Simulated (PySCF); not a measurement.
# AsF3 (arsenic trifluoride) at HF/3-21G

What is the vertical singlet–triplet gap of AsF3 (arsenic trifluoride) at HF/3-21G? Input form: a Python script.

Program for the calculation: PySCF 2.14.0.

3 further runs of the same task are left out: 3 set aside as unsound or not needed.

**Experimental background.**

NIST CCCBDB quotes, for the gas: dipole moment 2.59 D.

The runs below are set against these values where they give the same quantity.

**1. The structure to begin with**

AsF3: 4 atoms, total charge 0, spin state singlet. SMILES: `F[As](F)F`. The coordinates come from a PBE0-D4/def2-TZVP relaxation.

Bond lengths: F1–As2 1.715 Å, As2–F3 1.715 Å, As2–F4 1.715 Å. Angles: F1–As2–F3 95.9°, F1–As2–F4 95.9°, F3–As2–F4 95.9°.

**2. A single-point energy at HF/3-21G**

File run.py:

```python
from pyscf import gto

system = gto.M(
    atom='''
F     -0.445870     0.395590     1.362650
As    -0.461950    -0.457240    -0.125630
F      1.203970    -0.865930    -0.112740
F     -0.296160     0.927580    -1.124280
''',
    max_memory=1860,
    charge=0,
    basis='3-21g',
    verbose=3,
)

myscf = system.RHF()
myscf.conv_tol = 1e-10
myscf.kernel()
if not myscf.converged:
    myscf = myscf.newton().run(myscf.mo_coeff, myscf.mo_occ)

etot = myscf.e_tot
print('Final energy', etot)
```

The run is started by

```sh
$ OMP_NUM_THREADS=1 python run.py
```

Output:

```text
converged SCF energy = -2520.2286343519
Final energy -2520.2286343519036
```

Run time: 1.2 s. Hardware: 1 thread of Intel Xeon Platinum 8488C (Sapphire Rapids), shared host; peak memory 0.12 GiB.

**3. The triplet, same level**

File input.xyz:

```xyz
4

F     -0.445870     0.395590     1.362650
As    -0.461950    -0.457240    -0.125630
F      1.203970    -0.865930    -0.112740
F     -0.296160     0.927580    -1.124280
```

File job.py:

```python
from pyscf import gto

mol = gto.Mole()
mol.atom = 'input.xyz'
mol.verbose = 3
mol.max_memory = 1860
mol.basis = '3-21g'
mol.spin = 2
mol.charge = 0
mol.build()

mf = mol.UHF()
mf.conv_tol = 1e-10
mf.kernel()
if not mf.converged:
    mf = mf.newton().run(mf.mo_coeff, mf.mo_occ)

e_tot = mf.e_tot
print('E(%s) = %.9f' % ('HF', e_tot))
```

The run is started by

```sh
$ OMP_NUM_THREADS=1 python job.py
```

Output:

```text
WARN: HOMO 0.0107208463900196 >= LUMO -0.408031328784899

converged SCF energy = -2519.98280814285  <S^2> = 2.0149272  2S+1 = 3.009935
E(HF) = -2519.982808143
```

Run time: 1.1 s. Hardware: 1 thread of Intel Xeon Platinum 8488C (Sapphire Rapids), shared host; peak memory 0.12 GiB.

**4. Results**

At HF/3-21G:

| quantity | value |
| --- | --- |
| singlet: total energy | -2520.22863 Eh |
| singlet: dipole moment | 3.36 D |
| singlet: HOMO energy | -12.76 eV |
| singlet: LUMO energy | 3.43 eV |
| singlet: HOMO–LUMO gap | 16.19 eV |
| triplet: total energy | -2519.98281 Eh |
| triplet: dipole moment | 3.94 D |
| triplet: HOMO energy (highest over α and β) | -5.85 eV |
| triplet: LUMO energy (lowest over α and β) | -2.84 eV |
| triplet: ⟨S²⟩ | 2.015 |
| vertical energy of the triplet above the singlet | 6.689 eV |

At this shape the triplet lies 6.69 eV (154 kcal/mol) above the singlet. Mulliken charges (singlet) run from -0.54 on F1 to +1.62 on As2; they depend strongly on the basis. At HF/3-21G: Experiment gives 2.59 D for the dipole moment (NIST CCCBDB), so the computed value is 0.77 D (30 %) too high. Mulliken charges (triplet) run from -0.48 on F3 to +1.39 on As2.
